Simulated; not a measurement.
**Sn: stress in a strained cell**

Aim: deform Sn (zz strain of +1 %) and compute stress, forces and field gradients with LAPW, PAW and all-electron datasets made for the crystal.

Program: an electronic-structure code. Level of theory: DFT PBEsol, scalar-relativistic. These are calculated values, not measurements.

## 1. The structure to begin with

The structure is tetragonal, space group I4/mmm (No. 139). The conventional cell has a = 3.182 Å, b = 3.182 Å, c = 5.831 Å, α = 90.00°, β = 90.00°, γ = 90.00°. Sn (site symmetry 4/mmm) is surrounded by 4 Sn at 3.18 Å.

Coordinates:

```xyz
1
Lattice="-1.5908 1.5908 2.9156 1.5908 -1.5908 2.9156 1.5908 1.5908 -2.9156" Properties=species:S:1:pos:R:3 pbc="T T T"
Sn    0.0000    0.0000    0.0000
```

## 2. After the deformation

Space group I4/mmm before, I4/mmm after.

## 3. Full-potential LAPW

input.yaml

```yaml
crystal:
  lattice:
    - [-1.59075, 1.59075, 2.9448065]
    - [1.59075, -1.59075, 2.9448065]
    - [1.59075, 1.59075, -2.9448065]
  atoms:
    - { symbol: Sn, position: [0.0, 0.0, 0.0] }
kpoints:
  mp_grid: { grid: [18, 18, 18] }
  band_path:
    path:
      - [0.0, 0.0, 0.0]
      - [0.0, 0.0, 0.5]
      - [0.25, 0.25, 0.25]
      - [0.0, 0.5, 0.0]
      - [0.0, 0.0, 0.0]
      - [0.5, 0.5, -0.5]
      - [0.3229508483, 0.6770491517, -0.3229508483]
      - [-0.3229508483, 0.3229508483, 0.3229508483]
      - [0.0, 0.0, 0.0]
    npoints: 5
scf:
  occupations: { method: fermi_dirac, width: 0.03 }
hamiltonian:
  xc: pbesol
  pseudopotentials: { kind: all_electron, lapw: { basis_error: 0.001 } }
output:
  forces: true
  stress: true
  eigenvalues: true
```

On the command line:

```console
dft run input.yaml --threads 1 --pin off --max-ram 3072MiB --backend cpu --events-out ev --progress --plain --runs-dir out
```

Output, shortened:

```text
LAPW: plane waves up to 6.981 Å⁻¹, error target 1.0e-3 eV per atom; small_component_spin mean_spin; Sn in spheres of 1.591 Å, 22 of its electrons in bands, Dirac shells []
[...]
Pseudopotentials: kind: all_electron
Pseudopotential: Sn, LAPW, valence charge 22, Koelling and Harmon's equation, gaussian nucleus
Functional definition: PBEsol
[...]
Crystal: 1 atoms, lattice volume = 29.807 Å³
Basis set: ecut = 185.6692756462155 eV, 171 PW (Γ), FFT grids on a1+a3, a2+a3, a3, exchange–correlation at level 2
Bands: 15, of which v1, the nominal top of the filled ones, is band 11 counted from 1 (10 counted from 0)
Symmetry: 16 space group operations
Space group: I4/mmm (ITA 139), of the structure as read, at distance tolerance 3.1e-5 Å
k-points: 480 of 5832
[...]
SCF iter   1: F=—  HF=-168014.933359 eV  |F-HF|=—  |Δ(HF+E_count)|=         —  Δρ=7.40e-3  dr2=1.51e-2  ethr=6.83e-5  ⟨swp⟩=3.2  Hψ=50582  notcnv=0
[...]
SCF iter   8: F=-168014.916924 eV  HF=-168014.916924 eV  |F-HF|=2.33e-9  |Δ(HF+E_count)|=   3.84e-9  Δρ=4.57e-6  dr2=5.88e-9  ethr=5.13e-10  ⟨swp⟩=2.0  Hψ=20685  notcnv=0
[...]
NSCF: frozen V_eff on 41 k-points
SCF converged after 8 iterations
Free energy (F): -168014.916924 eV
[...]
E sigma→0 (E₀):  -168014.916058 eV
Entropy (-TS):   -0.001732 eV (-1.732 meV/atom)
Fermi energy:    12.093623 eV
[...]
--- Forces (eV/Å), atoms counted from 1 ---
  atom   1  Sn     0.00000000     0.00000000     0.00000000
[...]
--- Stress (GPa, compression-positive) ---
       -3.520592      -0.000000      -0.000000
       -0.000000      -3.520592       0.000000
       -0.000000       0.000000      -6.052920
  P = ⅓ Tr σ = -4.3647 GPa (-43.647 kbar)
--- Band table (eV; the first three rows and the last of 480) ---
  k-point 0: bands = ["-117.1685", "-73.0199", "-72.9868", "-72.9868", "-9.4679", "-9.3825", "-9.2926", "-9.2926", "-9.2095", "1.5556", "17.6393", "19.2874", "19.2874", "22.3480", "23.0743"]
[...]
```

It took 34 s on 1 thread of Arm Neoverse V1, shared host; peak memory 0.52 GiB.

This run gives: pressure -4.36 GPa; no gap.

## 4. Frozen-core PAW

input.yaml

```yaml
crystal:
  lattice:
    - [-1.59075, 1.59075, 2.9448065]
    - [1.59075, -1.59075, 2.9448065]
    - [1.59075, 1.59075, -2.9448065]
  atoms:
    - { symbol: Sn, position: [0.0, 0.0, 0.0] }
kpoints:
  mp_grid: { grid: [18, 18, 18] }
scf:
  occupations: { method: fermi_dirac, width: 0.03 }
hamiltonian:
  xc: pbesol
  pseudopotentials: { kind: paw }
output:
  forces: true
  stress: true
  eigenvalues: true
  efg: { contact_densities: true }
```

On the command line:

```console
dft run input.yaml --threads 1 --pin off --max-ram 3072MiB --backend cpu --events-out ev --progress --plain --runs-dir out
```

Output, shortened:

```text
Sn: output.efg is read without spin–orbit coupling, which moves field gradients at and beside such atoms by some per cent and up to a factor of two; PAW files take it under magnetization.noncollinear and magnetization.spin_orbit
[...]
Pseudopotentials: kind: paw
Pseudopotential: Sn, paw, valence charge 14, recommended cutoff 420 eV (normal)
[... 1 set-up line as earlier in the session ...]
[...]
Crystal: 1 atoms, lattice volume = 29.807 Å³
Basis set: ecut = 420 eV, 581 PW (Γ), exchange–correlation on 50×50×50 points (8 copies of the dense FFT grid, shifted against one another)
Bands: 11, of which v1, the nominal top of the filled ones, is band 7 counted from 1 (6 counted from 0)
[... 2 set-up lines as earlier in the session ...]
k-points: 480 of 5832
[...]
SCF converged after 6 iterations
Free energy (F): -5949.669187 eV
[...]
E sigma→0 (E₀):  -5949.668320 eV
Entropy (-TS):   -0.001734 eV (-1.734 meV/atom)
Fermi energy:    9.413898 eV
[...]
--- Forces (eV/Å), atoms counted from 1 ---
  atom   1  Sn     0.00000000    -0.00000000    -0.00000000
[...]
--- Stress (GPa, compression-positive) ---
       -3.524616      -0.000000      -0.000000
       -0.000000      -3.524616       0.000000
       -0.000000       0.000000      -6.059195
  P = ⅓ Tr σ = -4.3695 GPa (-43.695 kbar)
--- PAW observables at the nuclei: V_zz in 10²¹ V/m², potentials from the cell's mean, atoms counted from 1 ---
  atom   1  Sn V_zz =    +8.935798   η = 0.0000   by run symmetry: allowed
            electrostatic potential = -8172.752553 V   contact ρ = 1234651.314186 e/Å³
--- Band table (eV; the first three rows and the last of 480) ---
  k-point 0: bands = ["-12.1490", "-12.0673", "-11.9765", "-11.9765", "-11.8907", "-1.1243", "14.9590", "16.6089", "16.6089", "19.6686", "20.3953"]
[...]
```

Run time: 9.7 s. Hardware: 1 thread of Arm Neoverse V1, shared host; peak memory 0.45 GiB.

Read from it: pressure -4.37 GPa; no gap; Vzz Sn 8.94 (η = 0.00) (10²¹ V/m²).

## 5. All-electron PAW on datasets made for the crystal

input.yaml: that of step 4 with these lines changed.

```diff
@@ -13,3 +13,3 @@
   xc: pbesol
-  pseudopotentials: { kind: paw }
+  pseudopotentials: { kind: all_electron, datasets: crystal }
 output:
```

On the command line:

```console
dft run input.yaml --threads 1 --pin off --max-ram 3072MiB --backend cpu --events-out ev --progress --plain --runs-dir out
```

Output, shortened:

```text
[...]
Sn: output.efg is read without spin–orbit coupling, which moves field gradients at and beside such atoms by some per cent and up to a factor of two; PAW files take it under magnetization.noncollinear and magnetization.spin_orbit
[...]
[... 1 set-up line as earlier in the session ...]
Pseudopotential: Sn, paw, valence charge 14, recommended cutoff 240 eV (normal), Koelling and Harmon's equation, gaussian nucleus
[... 1 set-up line as earlier in the session ...]
[...]
Crystal: 1 atoms, lattice volume = 29.807 Å³
Basis set: ecut = 240 eV, 255 PW (Γ), exchange–correlation on 40×40×40 points (8 copies of the dense FFT grid, shifted against one another)
Bands: 11, of which v1, the nominal top of the filled ones, is band 7 counted from 1 (6 counted from 0)
[... 2 set-up lines as earlier in the session ...]
k-points: 480 of 5832
[...]
In the spheres:  the bands' charges fall short by 9.3e-7 e at most (sound up to 1e-3)
Fermi energy:    12.093655 eV
[...]
  The terms above E_closure are by the made datasets' own strengths, without shells solved beside the bands.
--- Forces (eV/Å), atoms counted from 1 ---
  atom   1  Sn    -0.00000000    -0.00000000    -0.00000000
[...]
--- Stress (GPa, compression-positive) ---
       -3.521592      -0.000000      -0.000000
       -0.000000      -3.521592       0.000000
       -0.000000       0.000000      -6.054811
  P = ⅓ Tr σ = -4.3660 GPa (-43.660 kbar)
--- PAW observables at the nuclei: V_zz in 10²¹ V/m², potentials from the cell's mean, atoms counted from 1 ---
  atom   1  Sn V_zz =    +9.125579   η = 0.0000   by run symmetry: allowed
            electrostatic potential = -8170.835747 V   contact ρ = 1234551.316356 e/Å³
--- Band table (eV; the first three rows and the last of 480) ---
  k-point 0: bands = ["-9.4685", "-9.3819", "-9.2922", "-9.2922", "-9.2100", "1.5556", "17.6396", "19.2873", "19.2873", "22.3481"]
[...]
```

It took 36 s on 1 thread of Arm Neoverse V1, shared host; peak memory 0.55 GiB.

In short: pressure -4.37 GPa; no gap; Vzz Sn 9.13 (η = 0.00) (10²¹ V/m²).

## 6. Stress and forces compared

Stress (GPa, compression positive):

```csv
method,xx,yy,zz,yz,xz,xy
LAPW,-3.52,-3.52,-6.05,0.00,0.00,0.00
PAW,-3.52,-3.52,-6.06,0.00,0.00,0.00
crystal datasets,-3.52,-3.52,-6.05,0.00,0.00,0.00
```

```
          method  pressure (GPa)  Vzz Sn (10²¹ V/m²)  SCF cycles, all passes
            LAPW           -4.36                   –                       8
             PAW           -4.37                8.94                       6
crystal datasets           -4.37                9.13                       8
```

## 7. Summary of results

| quantity | value |
| --- | --- |
| pressure | LAPW -4.36, PAW -4.37, crystal datasets -4.37 GPa |
| largest shear or deviatoric stress (LAPW) | 1.69 GPa |

In words: The largest part of the stress beyond the pressure is 1.69 GPa in size, in the zz component. No run of the undeformed cell stands beside it, so the pressure holds what the given cell had before the change. PAW: stress within 0.01 GPa of LAPW. Crystal datasets: stress within 0.01 GPa of LAPW.
